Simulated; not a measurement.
# Na2AgAsF6: normal modes, part 2 of 3

The task, for Na2AgAsF6: relax the cell and get the zone-centre phonons.

DFT PBE+D3(BJ), scalar-relativistic, plane waves, PAW. Earlier steps stand in the parts before.

**3. Relaxing cell and atoms**

input.yaml: that of step 2 with these lines changed.

```diff
@@ -19,3 +19,3 @@
 kpoints:
-  mp_grid: { grid: [4, 4, 4] }
+  mp_grid: { grid: [6, 6, 6] }
 hamiltonian:
@@ -24,3 +24,3 @@
 scf:
-  occupations: { method: gaussian, width: 0.1 }
+  occupations: { method: gaussian, width: 0.02 }
 output:
@@ -29 +29,10 @@
   eigenvalues: true
+  write_density: true
+  write_potential: true
+  elf: true
+  volumetric_format: npy
+relax:
+  adjacent_minimum: "off"
+  f_tol: 0.005
+  max_steps: 80
+  cell: { stress_tol: 0.05 }
```

Launch:

```bash
dft run input.yaml --threads 2 --pin off --max-ram 5120MiB --backend cpu --events-out ev --progress --plain --runs-dir out
```

Standard output:

```text
Warning: RAYON_NUM_THREADS=2 ignored (pool sized by the plan → 2); use --threads N
Engine: dft, x86_64-unknown-linux-gnu
Pseudopotentials: kind: paw
Pseudopotential: Na, paw, valence charge 9, recommended cutoff 420 eV (normal), Na.paw
Pseudopotential: Ag, paw, valence charge 19, recommended cutoff 420 eV (normal), Ag.paw
Pseudopotential: As, paw, valence charge 15, recommended cutoff 420 eV (normal), As.paw
Pseudopotential: F, paw, valence charge 7, recommended cutoff 420 eV (normal), F.paw
Functional definition: PBE
  parameter kappa = 0.804
  parameter beta = 0.06672455060314922
  exchange = pbe_x(kappa = kappa, mu = beta*pi^2/3)
  correlation = pbe_c(beta = beta)
Crystal: 10 atoms, lattice volume = 172.574 Å³
Basis set: ecut = 420 eV, 3383 PW (Γ), exchange–correlation on 90×90×90 points (8 copies of the dense FFT grid, shifted against one another)
Bands: 57, of which v1, the nominal top of the filled ones, is band 47 counted from 1 (46 counted from 0)
Symmetry: 48 space group operations
Space group: Fm-3m (ITA 225), of the structure as read, at distance tolerance 5.6e-5 Å
k-points: 16 of 216
Non-local potential: Na, projectors of the file, l = 0: 3, l = 1: 2, l = 2: 1
Non-local potential: Ag, projectors of the file, l = 0: 3, l = 1: 2, l = 2: 2, l = 3: 1
Non-local potential: As, projectors of the file, l = 0: 2, l = 1: 2, l = 2: 3, l = 3: 1
Non-local potential: F, projectors of the file, l = 0: 2, l = 1: 2, l = 2: 1
PAW form: soft (Blöchl's): semilocal exchange-correlation on the pseudo side does not see the compensation charge
PAW one-centre angular grid: Na, 110 points (default); XC on 64 Gauss nodes
PAW one-centre angular grid: Ag, 590 points (default); XC on 64 Gauss nodes
PAW one-centre angular grid: As, 590 points (default); XC on 64 Gauss nodes
PAW one-centre angular grid: F, 110 points (default); XC on 64 Gauss nodes
Initial density: superposition of atomic densities (neutral atoms: chi_scale 0, normalization atom), corrected by the library's trained network
Initial wavefunctions: pseudopotential atomic-orbital guess
Functional: x = pbe(κ = 0.804, μ = 0.2195149727645171), c = pbe(β = 0.06672455060314922)
SCF iter   1: F=—  HF=-20273.865624 eV  |F-HF|=—  |Δ(HF+E_count)|=         —  Δρ=1.89e-3  dr2=9.96e-3  ethr=1.77e-3  ⟨swp⟩=6.1  Hψ=3167  notcnv=0  defer=2
preconditioner: auto → Resta (q_TF=auto, 2.466 Å⁻¹)  ε∞=3.2  [insulator: Δε(μ)=1.973 eV  Ē_g=16.300 eV  σ=0.020 eV  W_gap=1.00  n_scr=58 (ndim 8)  ℏωp=24.0 eV  f_vac=0.301  D(μ)=0.00/eV (n_scr^D=0)  ε∞_Penn≈3.2]
SCF iter   2: F=—  HF=-20273.866489 eV  |F-HF|=—  |Δ(HF+E_count)|=   8.65e-4  Δρ=8.86e-4  dr2=1.24e-3  ethr=1.06e-5  ⟨swp⟩=2.0  Hψ=1526  notcnv=0  defer=61
SCF iter   3: F=—  HF=-20273.866631 eV  |F-HF|=—  |Δ(HF+E_count)|=   1.42e-4  Δρ=3.59e-4  dr2=2.80e-4  ethr=1.32e-6  ⟨swp⟩=2.0  Hψ=1657  notcnv=0  defer=61
SCF iter   4: F=—  HF=-20273.866689 eV  |F-HF|=—  |Δ(HF+E_count)|=   5.76e-5  Δρ=1.04e-4  dr2=1.50e-5  ethr=2.98e-7  ⟨swp⟩=2.0  Hψ=1165  notcnv=0  defer=61
SCF iter   5: F=—  HF=-20273.866772 eV  |F-HF|=—  |Δ(HF+E_count)|=   8.37e-5  Δρ=6.26e-5  dr2=4.63e-6  ethr=1.59e-8  ⟨swp⟩=2.0  Hψ=1603  notcnv=0  defer=61
SCF iter   6: F=—  HF=-20273.866772 eV  |F-HF|=—  |Δ(HF+E_count)|=   1.22e-7  Δρ=1.66e-5  dr2=2.65e-7  ethr=4.93e-9  ⟨swp⟩=2.0  Hψ=1312  notcnv=0  defer=61
SCF iter   7: F=-20273.866772 eV  HF=-20273.866772 eV  |F-HF|=2.56e-8  |Δ(HF+E_count)|=   1.85e-7  Δρ=3.53e-6  dr2=2.17e-8  ethr=1.06e-10  ⟨swp⟩=12.1  Hψ=5824  notcnv=0
SCF 1 converged in 7 iterations: F = -20273.866772 eV  dr2 = 2.17e-8
relax step   1: F+E_penalty+E_count = -20273.86677242 eV  Δ(F+E_penalty+E_count) = +0.000e0 eV  max|allowed force component| = 4.108e-3 eV/Å  Δτ_max = 0.0000 Å  P = -0.976 GPa  Ω = 172.574 Å³  (7 SCF iters, dr2 threshold 1.00e-7 eV, accepted)
Crystal: 10 atoms, lattice volume = 169.618 Å³
Basis set: ecut = 420 eV, 3287 PW (Γ), exchange–correlation on 90×90×90 points (8 copies of the dense FFT grid, shifted against one another)
Initial density: handed on by an earlier stage of this run
Initial wavefunctions: those handed on with the density
iter 1 solved again at ethr=8.14e-6 eV; its pass at ethr=3.10e-3 eV (dr2=7.65e-3 eV) is discarded
SCF iter   1: F=—  HF=-20273.887372 eV  |F-HF|=—  |Δ(HF+E_count)|=         —  Δρ=2.01e-3  dr2=7.46e-3  ethr=8.14e-6  ⟨swp⟩=2.6  Hψ=3723  notcnv=0
preconditioner: auto → Resta (q_TF=auto, 2.473 Å⁻¹)  ε∞=3.2  [insulator: Δε(μ)=1.919 eV  Ē_g=16.379 eV  σ=0.020 eV  W_gap=1.00  n_scr=50 (ndim 8)  ℏωp=24.2 eV  f_vac=0.298  D(μ)=0.00/eV (n_scr^D=0)  ε∞_Penn≈3.2]
SCF iter   2: F=—  HF=-20273.885129 eV  |F-HF|=—  |Δ(HF+E_count)|=   2.24e-3  Δρ=1.06e-3  dr2=1.01e-3  ethr=7.94e-6  ⟨swp⟩=2.1  Hψ=1430  notcnv=0
SCF iter   3: F=—  HF=-20273.884807 eV  |F-HF|=—  |Δ(HF+E_count)|=   3.22e-4  Δρ=4.63e-4  dr2=3.36e-4  ethr=1.08e-6  ⟨swp⟩=2.1  Hψ=1611  notcnv=0
SCF iter   4: F=—  HF=-20273.884750 eV  |F-HF|=—  |Δ(HF+E_count)|=   5.64e-5  Δρ=1.50e-4  dr2=3.33e-5  ethr=3.58e-7  ⟨swp⟩=2.7  Hψ=1533  notcnv=0
SCF iter   5: F=—  HF=-20273.884744 eV  |F-HF|=—  |Δ(HF+E_count)|=   6.29e-6  Δρ=5.01e-5  dr2=3.58e-6  ethr=3.54e-8  ⟨swp⟩=2.4  Hψ=1534  notcnv=0
SCF iter   6: F=-20273.884745 eV  HF=-20273.884745 eV  |F-HF|=1.40e-7  |Δ(HF+E_count)|=   1.17e-6  Δρ=1.24e-5  dr2=1.89e-7  ethr=1.06e-9  ⟨swp⟩=9.6  Hψ=6887  notcnv=0
SCF 2 converged in 6 iterations: F = -20273.884745 eV  dr2 = 1.89e-7
  Residual-converged pass: ⟨swp⟩=1.0  Hψ=976  notcnv=0  max |occ|·‖R‖ = 7.0e-9 eV (tolerance 1.0e-8 eV)  dr2=1.89e-7  dr2_onsite=4.27e-8  max |Δocc| = 0.0e0
relax step   2: F+E_penalty+E_count = -20273.88474545 eV  Δ(F+E_penalty+E_count) = -1.797e-2 eV  max|allowed force component| = 1.988e-2 eV/Å  Δτ_max = 0.0067 Å  P = -0.144 GPa  Ω = 169.618 Å³  energy of the carried Pulay correction = +7.998e-3 eV  (6 SCF iters, dr2 threshold 1.00e-6 eV, accepted)
Crystal: 10 atoms, lattice volume = 169.259 Å³
iter 1 solved again at ethr=1.59e-7 eV; its pass at ethr=3.10e-3 eV (dr2=1.49e-4 eV) is discarded
SCF iter   1: F=—  HF=-20273.885883 eV  |F-HF|=—  |Δ(HF+E_count)|=         —  Δρ=2.29e-4  dr2=1.26e-4  ethr=1.59e-7  ⟨swp⟩=2.0  Hψ=3491  notcnv=0
preconditioner: auto → Resta (q_TF=auto, 2.474 Å⁻¹)  ε∞=3.2  [insulator: Δε(μ)=1.898 eV  Ē_g=16.394 eV  σ=0.020 eV  W_gap=1.00  n_scr=50 (ndim 8)  ℏωp=24.2 eV  f_vac=0.296  D(μ)=0.00/eV (n_scr^D=0)  ε∞_Penn≈3.2]
SCF iter   2: F=—  HF=-20273.885837 eV  |F-HF|=—  |Δ(HF+E_count)|=   4.59e-5  Δρ=1.23e-4  dr2=1.97e-5  ethr=1.34e-7  ⟨swp⟩=2.8  Hψ=1588  notcnv=0
SCF iter   3: F=—  HF=-20273.885923 eV  |F-HF|=—  |Δ(HF+E_count)|=   8.54e-5  Δρ=4.87e-5  dr2=5.84e-6  ethr=2.10e-8  ⟨swp⟩=2.0  Hψ=1661  notcnv=0
SCF iter   4: F=—  HF=-20273.885921 eV  |F-HF|=—  |Δ(HF+E_count)|=   2.03e-6  Δρ=2.15e-5  dr2=6.28e-7  ethr=6.22e-9  ⟨swp⟩=2.0  Hψ=1295  notcnv=0
SCF iter   5: F=—  HF=-20273.885921 eV  |F-HF|=—  |Δ(HF+E_count)|=   8.45e-8  Δρ=7.32e-6  dr2=6.85e-8  ethr=6.68e-10  ⟨swp⟩=2.0  Hψ=1330  notcnv=0
SCF iter   6: F=-20273.885921 eV  HF=-20273.885921 eV  |F-HF|=1.04e-9  |Δ(HF+E_count)|=   3.65e-8  Δρ=2.03e-6  dr2=4.95e-9  ethr=5.51e-11  ⟨swp⟩=7.1  Hψ=4853  notcnv=0
SCF 3 converged in 6 iterations: F = -20273.885921 eV  dr2 = 4.95e-9
relax step   3: F+E_penalty+E_count = -20273.88592064 eV  Δ(F+E_penalty+E_count) = -1.175e-3 eV  max|allowed force component| = 1.554e-3 eV/Å  Δτ_max = 0.0005 Å  P = -0.001 GPa  Ω = 169.259 Å³  energy of the carried Pulay correction = +8.979e-3 eV  (6 SCF iters, dr2 threshold 5.18e-8 eV, accepted)
[... 10 lines left out ...]
relax step   4: F+E_penalty+E_count = -20273.87796673 eV  Δ(F+E_penalty+E_count) = +7.954e-3 eV  max|allowed force component| = 1.865e-3 eV/Å  Δτ_max = 0.0000 Å  P = -0.101 GPa  Ω = 169.259 Å³  stress off target by 1.01e-1 GPa  SCF on the basis re-selected at this cell (its energy is not comparable with the rows above)  (6 SCF iters)
[... 11 lines left out ...]
relax step   5: F+E_penalty+E_count = -20273.87893756 eV  Δ(F+E_penalty+E_count) = -9.708e-4 eV  max|allowed force component| = 2.094e-4 eV/Å  Δτ_max = 0.0005 Å  P = -0.002 GPa  Ω = 168.939 Å³  energy of the carried Pulay correction = +8.709e-4 eV  (6 SCF iters, dr2 threshold 2.54e-8 eV, accepted)
iter 1 solved again at ethr=4.07e-7 eV; its pass at ethr=3.10e-3 eV (dr2=3.83e-4 eV) is discarded
SCF iter   1: F=—  HF=-20273.878206 eV  |F-HF|=—  |Δ(HF+E_count)|=         —  Δρ=1.34e-5  dr2=4.96e-8  ethr=4.07e-7  ⟨swp⟩=3.0  Hψ=5324  notcnv=0
eigensolver tolerance schedule: the retry pair's looser diagonalisation over-reported the residual by 7707.21 of it (diagonalisation noise at an unbounded share of the residual, at the tolerance the schedule requests for it); recorded, not acted on — ethr = c·dr2/N_el stays at c = 1.0e-1
preconditioner: auto → Resta (q_TF=auto, 2.474 Å⁻¹)  ε∞=3.2  [insulator: Δε(μ)=1.890 eV  Ē_g=16.405 eV  σ=0.020 eV  W_gap=1.00  n_scr=50 (ndim 8)  ℏωp=24.2 eV  f_vac=0.297  D(μ)=0.00/eV (n_scr^D=0)  ε∞_Penn≈3.2]
SCF iter   2: F=—  HF=-20273.878278 eV  |F-HF|=—  |Δ(HF+E_count)|=   7.20e-5  Δρ=5.92e-6  dr2=1.66e-8  ethr=5.28e-11  ⟨swp⟩=2.8  Hψ=1728  notcnv=0
SCF iter   3: F=—  HF=-20273.878278 eV  |F-HF|=—  |Δ(HF+E_count)|=   7.32e-9  Δρ=2.91e-6  dr2=2.13e-9  ethr=1.77e-11  ⟨swp⟩=2.0  Hψ=1053  notcnv=0
SCF iter   4: F=-20273.878278 eV  HF=-20273.878278 eV  |F-HF|=5.09e-11  |Δ(HF+E_count)|=   2.93e-9  Δρ=1.59e-7  dr2=4.28e-11  ethr=1.00e-12  ⟨swp⟩=4.9  Hψ=4531  notcnv=0
SCF 6 converged in 4 iterations: F = -20273.878278 eV  dr2 = 4.28e-11
relax step   6: F+E_penalty+E_count = -20273.87827769 eV  Δ(F+E_penalty+E_count) = +6.599e-4 eV  max|allowed force component| = 2.261e-4 eV/Å  Δτ_max = 0.0000 Å  P = -0.007 GPa  Ω = 168.939 Å³  stress off target by 7.41e-3 GPa  SCF on the basis re-selected at this cell (its energy is not comparable with the rows above)  (4 SCF iters)
basis re-selected at this cell: Δ(F+E_penalty+E_count) = +6.599e-4 eV, ΔP = -0.005 GPa vs the last step (what re-selecting the basis moved, of the pressure what is left beyond the Pulay correction that the steps carried, after the strain that the cell walked since its last selection, with what the two solves' SCF thresholds leave and, on support functions, any second-order correction that the steps lacked; it is no measure of the basis error at this ecutwfc). This SCF's stress stands 7.41e-3 GPa from its target on what of the cell is left free (relax.cell.stress_tol is 5.00e-2 GPa) and its largest allowed force component is 2.26e-4 eV/Å (relax.f_tol is 5.00e-3 eV/Å): within both
SCF converged after 4 iterations
Free energy (F): -20273.878278 eV
Harris-Foulkes:  -20273.878278 eV  (|F-HF|=5.09e-11)
Internal energy: -20273.878278 eV  (E = F + TS)
E sigma→0 (E₀):  -20273.878278 eV
Fermi energy:    5.579706 eV
--- Per-component energies (eV) ---
  E_band       = -1438.278545
  E_kinetic    = 2107.551208
  E_local      = -12137.221376  (includes V_loc(G=0)·N_el)
  E_nonlocal   = 84.208073
  E_hartree    = 5094.936812
  E_xc         = -819.224812
  E_vxc        = -1025.208787  (∫ρ·V_xc dr)
  E_paw        = -7467.478039  (= ΣΔE_a)
  E_vpaw       = -657.493479  (= ΣTr[D̂ρ^β])
  E_aug_tail   = 0.012410  (compensation charges beyond the density's cutoff)
  E_ewald      = -7135.420543
  E_disp       = -1.242012  (pairwise vdW)
  E_smearing   = -0.000000  (= −TS)
  E_closure    = 0.000000  (closes the sum)
  Σ components = -20273.878278   (vs F -20273.878278, Δ=0.00e0)
--- Forces (eV/Å), atoms counted from 1 ---
  atom   1  Na     0.00000000     0.00000000    -0.00000000
  atom   2  Na    -0.00000000    -0.00000000     0.00000000
  atom   3  Ag     0.00000000    -0.00000000    -0.00000000
  atom   4  As    -0.00000000     0.00000000     0.00000000
  atom   5  F     -0.00022606    -0.00000000     0.00000000
  atom   6  F      0.00000000     0.00000000    -0.00022606
  atom   7  F      0.00022606     0.00000000     0.00000000
  atom   8  F      0.00000000    -0.00022606     0.00000000
  atom   9  F     -0.00000000     0.00022606    -0.00000000
  atom  10  F     -0.00000000    -0.00000000     0.00022606
  max |Σ_I F_I| component: 1.63e-18 eV/Å
--- Stress (GPa, compression-positive) ---
       -0.007410       0.000000      -0.000000
        0.000000      -0.007410      -0.000000
       -0.000000       0.000000      -0.007410
  P = ⅓ Tr σ = -0.0074 GPa (-0.074 kbar)
--- Band table (eV; the first three rows and the last of 16) ---
  k-point 0: bands = ["-84.9164", "-48.4802", "-48.4802", "-48.4802", "-48.2096", "-48.2095", "-32.4780", "-32.4780", "-32.4639", "-32.4639", "-32.4639", "-20.1115", "-20.1115", "-20.1115", "-20.1094", "-20.1094", "-20.1094", "-19.2211", "-18.7130", "-18.7130", "-18.7130", "-18.5058", "-18.5058", "-6.8273", "-2.2621", "-2.2621", "-2.2621", "-0.9302", "-0.9302", "-0.8461", "-0.8461", "-0.8461", "0.2875", "0.2875", "0.2875", "0.3107", "0.3107", "0.3107", "0.7469", "0.7469", "0.7469", "2.0178", "2.6571", "2.6571", "2.6571", "3.6049", "3.6049", "6.6505", "8.3525", "8.3525", "8.3525", "9.6567", "10.9099", "12.0546", "12.0546", "12.0546", "12.8472"]
  k-point 1: bands = ["-84.9164", "-48.4802", "-48.4802", "-48.4802", "-48.2096", "-48.2095", "-32.4780", "-32.4780", "-32.4639", "-32.4639", "-32.4639", "-20.1120", "-20.1115", "-20.1115", "-20.1105", "-20.1097", "-20.1097", "-19.2066", "-18.7274", "-18.7109", "-18.7109", "-18.5078", "-18.5078", "-6.7949", "-2.3420", "-2.2756", "-2.2756", "-0.8610", "-0.8610", "-0.8161", "-0.7852", "-0.7852", "0.1002", "0.2146", "0.2146", "0.3021", "0.3021", "0.3319", "0.7009", "0.7009", "0.7230", "2.2951", "2.6655", "2.6721", "2.6721", "3.5129", "3.5129", "6.6784", "8.2536", "8.5260", "8.5260", "9.6302", "10.8655", "11.9395", "11.9395", "11.9991", "12.4183"]
  k-point 2: bands = ["-84.9164", "-48.4802", "-48.4802", "-48.4802", "-48.2096", "-48.2095", "-32.4780", "-32.4780", "-32.4639", "-32.4639", "-32.4639", "-20.1136", "-20.1123", "-20.1114", "-20.1114", "-20.1103", "-20.1103", "-19.1750", "-18.7589", "-18.7066", "-18.7066", "-18.5118", "-18.5118", "-6.7278", "-2.5012", "-2.3007", "-2.3007", "-0.7227", "-0.7226", "-0.7226", "-0.5957", "-0.5957", "-0.2227", "-0.0096", "-0.0096", "0.2986", "0.2986", "0.3860", "0.6074", "0.6074", "0.6654", "2.6547", "2.6970", "2.6970", "2.8208", "3.3443", "3.3443", "6.6246", "8.1668", "8.8863", "8.8863", "9.5844", "10.8075", "11.5071", "11.5071", "12.1816", "12.3771"]
  k-point 15: bands = ["-84.9164", "-48.4802", "-48.4802", "-48.4802", "-48.2096", "-48.2096", "-32.4780", "-32.4780", "-32.4639", "-32.4639", "-32.4639", "-20.1181", "-20.1151", "-20.1130", "-20.1104", "-20.1090", "-20.1089", "-19.1493", "-18.7281", "-18.7179", "-18.7145", "-18.5520", "-18.5079", "-6.7099", "-2.3521", "-2.1331", "-2.0882", "-1.1348", "-0.8082", "-0.7786", "-0.5394", "-0.2329", "-0.0613", "-0.0108", "0.0310", "0.0904", "0.1571", "0.2061", "0.2172", "0.4517", "0.6689", "1.9256", "2.6868", "2.7405", "2.7688", "3.4395", "4.5355", "7.6506", "7.9017", "8.2020", "9.4490", "9.6190", "9.6905", "10.4971", "11.7104", "12.1182", "12.7720"]
--- Relaxed structure (4 steps of the walk, 4 accepted, 2 SCFs on fresh bases) ---
  F+E_penalty+E_count = -20273.87827769 eV   max|allowed force component| = 2.261e-4 eV/Å   (the final SCF, on the basis selected at the relaxed cell)
  cell:  # Å, volume = 168.9388 Å³
    - [-7.643058049343385e-35, 4.387661590045439, 4.387661590045439]
    - [4.387661590045439, -3.2642227085737374e-35, 4.387661590045439]
    - [4.387661590045439, 4.387661590045439, -2.6273012044617884e-35]
  atoms:
    - { symbol: Na, position: [0.75, 0.75, 0.75] }
    - { symbol: Na, position: [0.24999999999999997, 0.24999999999999997, 0.24999999999999997] }
    - { symbol: Ag, position: [0.49999999999999994, 0.49999999999999994, 0.49999999999999994] }
    - { symbol: As, position: [-6.379232997418627e-20, 5.765845209205297e-20, 2.2081960375679857e-20] }
    - { symbol: F, position: [0.7676537798029852, 0.23234622019701462, 0.23234622019701462] }
    - { symbol: F, position: [0.23234622019701465, 0.23234622019701465, 0.7676537798029852] }
    - { symbol: F, position: [0.23234622019701456, 0.7676537798029853, 0.7676537798029852] }
    - { symbol: F, position: [0.23234622019701462, 0.7676537798029852, 0.23234622019701462] }
    - { symbol: F, position: [0.7676537798029853, 0.23234622019701456, 0.7676537798029852] }
    - { symbol: F, position: [0.7676537798029853, 0.7676537798029853, 0.23234622019701456] }
```

Run time: 14 s. Hardware: 2 threads of INTEL XEON PLATINUM 8581C at 2.30GHz (Emerald Rapids), shared host; peak memory 0.64 GiB.

Step by step:

| step | E - E(step 1) (eV/cell) | largest force component (eV/Å) | pressure (GPa) | volume (Å³) |
| --- | --- | --- | --- | --- |
| 1 | 0.0000 | 0.0041 | -0.98 | 172.57 |
| 2 | -0.0180 | 0.0199 | -0.14 | 169.62 |
| 3 | -0.0191 | 0.0016 | 0.00 | 169.26 |
| 4 | -0.0112 | 0.0019 | -0.10 | 169.26 |
| 5 | -0.0122 | 0.0002 | 0.00 | 168.94 |
| 6 | -0.0115 | 0.0002 | -0.01 | 168.94 |

Step 1 is the start. Steps 4, 6 each repeat the geometry before them on a plane-wave basis chosen anew, so the energy can jump there without any move.

Lengths and angles in the start's conventional setting:

|  | before | after | change |
| --- | --- | --- | --- |
| a (Å) | 8.838 | 8.775 | -0.7 % |
| b (Å) | 8.838 | 8.775 | -0.7 % |
| c (Å) | 8.838 | 8.775 | -0.7 % |
| volume (Å³/atom) | 17.26 | 16.89 | -2.1 % |
| shortest distance (Å) | 2.047 | 2.039 | -0.4 % |
| space group (0.01 Å) | Fm-3m | Fm-3m | same |

The run keeps the 48 symmetry operations of the start, so it could not have lowered the symmetry.

Axes a, b and c in the maps are those of this run's conventional cell (a, b, c = 8.775, 8.775, 8.775 Å).

Density in a lattice plane of the grid's cell (edges 8.78 and 8.78 Å, at 0.000 of the third edge), which holds Ag and As and F.

Values in e/Å³, 12 rows by 12 columns:
```
 1.59  0.35  0.39  0.94  0.15  0.54  3.21  0.54  0.15  0.94  0.39  0.35
 2.67  0.39  0.04  0.03  0.03  0.15  0.51  0.15  0.03  0.03  0.04  0.39
11.80  0.94  0.03  0.01  0.03  0.94 11.80  0.94  0.03  0.01  0.03  0.94
 0.51  0.15  0.03  0.03  0.04  0.39  2.67  0.39  0.04  0.03  0.03  0.15
 3.21  0.54  0.15  0.94  0.39  0.35  1.59  0.35  0.39  0.94  0.15  0.54
21.11  3.21  0.51 11.80  2.67  1.59 33.78  1.59  2.67 11.80  0.51  3.21
 3.21  0.54  0.15  0.94  0.39  0.35  1.59  0.35  0.39  0.94  0.15  0.54
 0.51  0.15  0.03  0.03  0.04  0.39  2.67  0.39  0.04  0.03  0.03  0.15
11.80  0.94  0.03  0.01  0.03  0.94 11.80  0.94  0.03  0.01  0.03  0.94
 2.67  0.39  0.04  0.03  0.03  0.15  0.51  0.15  0.03  0.03  0.04  0.39
 1.59  0.35  0.39  0.94  0.15  0.54  3.21  0.54  0.15  0.94  0.39  0.35
33.78  1.59  2.67 11.80  0.51  3.21 21.11  3.21  0.51 11.80  2.67  1.59
```
Columns run along the first of these edges and rows up along the second, over one cell in 12 and 12 even steps from the bottom left corner. Atoms in the plane (fractional): Ag at (0.00, 0.50), Ag at (0.50, 0.00), As at (0.00, 0.00), As at (0.50, 0.50), F at (0.23, 1.00), F at (0.73, 0.50), F at (0.00, 0.23), F at (0.50, 0.73), F at (0.27, 0.50), F at (0.77, 0.00), F at (0.00, 0.77), F at (0.50, 0.27).

ELF in the same plane.

Ten even steps from ' ' (0.00) to '@' (0.87):
```
++****--##@@@@%%--..==**##**==..--%%@@@@##--++**
====::..--####++..  ::--==--..  ..++####--..::==
##**--    ..::        ......        ::..    --**
##@@%%--          ::**%%@@%%**::          --%%@@
**%%%%++..      ..++%%%%**%%%%++..      ..++%%%%
@@%%**::          --%%@@##@@%%--          ::**%%
....        ::..    --**##**--    ..::        ..
==--::  ..++####--..::======::..--####++..  ..--
##**==..--%%@@@@##--****++**++--##@@@@%%--..==**
@@%%++..==%%****%%==**==@@==**==%%****%%==..++%%
##**==..--%%@@@@##--++**++****--##@@@@%%--..==**
==--..  ..++####--..::======::..--####++..  ::--
....        ::..    --**##**--    ..::        ..
@@%%**::          --%%@@##@@%%--          ::**%%
**%%%%++..      ..++%%%%**%%%%++..      ..++%%%%
##@@%%--          ::**%%@@%%**::          --%%@@
##**--    ..::        ......        ::..    --**
====::..--####++..  ..--==--::  ..++####--..::==
++**++--##@@@@%%--..==**##**==..--%%@@@@##--****
@@==**==%%****%%==..++%%@@%%++..==%%****%%==**==
```
Columns run along the first of these edges and rows up along the second, over one cell in 24 and 20 even steps from the bottom left corner. Atoms in the plane (fractional): Ag at (0.00, 0.50), Ag at (0.50, 0.00), As at (0.00, 0.00), As at (0.50, 0.50), F at (0.23, 1.00), F at (0.73, 0.50), F at (0.00, 0.23), F at (0.50, 0.73), F at (0.27, 0.50), F at (0.77, 0.00), F at (0.00, 0.77), F at (0.50, 0.27).

Both are smooth fields of the valence electrons: close to the nuclei they are not physical.

The highest ELF values outside the cores: 0.83 in the shell around F, 0.5 Å from F; 0.83 beside F, off the lines to its neighbours, 0.6 Å from F; 0.63 in the shell around As, 0.7 Å from As.

(Continued in part 3 of 3.)
